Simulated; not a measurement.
# Sn in [Kr] 4d10 5s2 5p2: an all-electron calculation

Aim: the levels, the sizes of the orbitals and the parts of the energy of neutral tin.

The numbers are computed with a radial shooting solver on a logarithmic mesh, Libxc functionals (scalar-relativistic Kohn-Sham, B86b exchange with PBE correlation, spin-polarised, spherical densities, point nucleus; open shells are filled with parallel spins first), except any that are marked as measured or tabulated.

**1. What is computed**

```
element       : tin (Z = 50)
charge        : 0
electrons     : 50
configuration : [Kr] 4d10 5s2 5p2
```

Outer shells as boxes (Hund's rule):

Sn
```
[Kr] core
4d [↑↓][↑↓][↑↓][↑↓][↑↓]
5s [↑↓]
5p [↑ ][↑ ][  ]
```

**2. The run**

Input:

```text
Z 50
configuration [Kr] 4d10 5s2 5p2 6s0 4f0 5d0 6p0
relativity scalar-relativistic
functional b86_mgc,pbe
spin polarised
nucleus point
c 137.035999084
```

What does the calculation give?

The runs gave:

| quantity | value |
| --- | --- |
| total energy | -6177.93524 hartree |
| exchange-correlation share of it | 2.68 % |
| −T/E | 1.0441 |
| highest occupied level | 5p up, -4.169 eV |
| most extended occupied level | 5p up, <r> = 3.20 bohr |
| radius at density 0.001 e/bohr³ | 4.71 bohr |
| maxima of the radial density | 4 |
| ionisation energy, NIST | 7.344 (exp.) eV |

What this shows: The radial density shows 4 maxima for 5 occupied principal shells; where shells overlap, one shows as a shoulder or not at all. −T/E is 1.044: with relativity the kinetic term as defined here no longer equals −E. Minus the highest eigenvalue, 4.169 eV, is 57 % of the tabulated ionisation energy (7.344 eV); the potential of a semilocal functional falls off too fast, so its top eigenvalue is too shallow. Open shells are spherical and high-spin; term and fine-structure splittings are not resolved. Spin-orbit splitting is averaged out at the scalar-relativistic level.

**Sources of the measured values.**

From NIST: ionisation energy of Sn 7.34392 eV.

Timing: the run behind this took 0.27 s of wall time on one thread (processor not recorded).
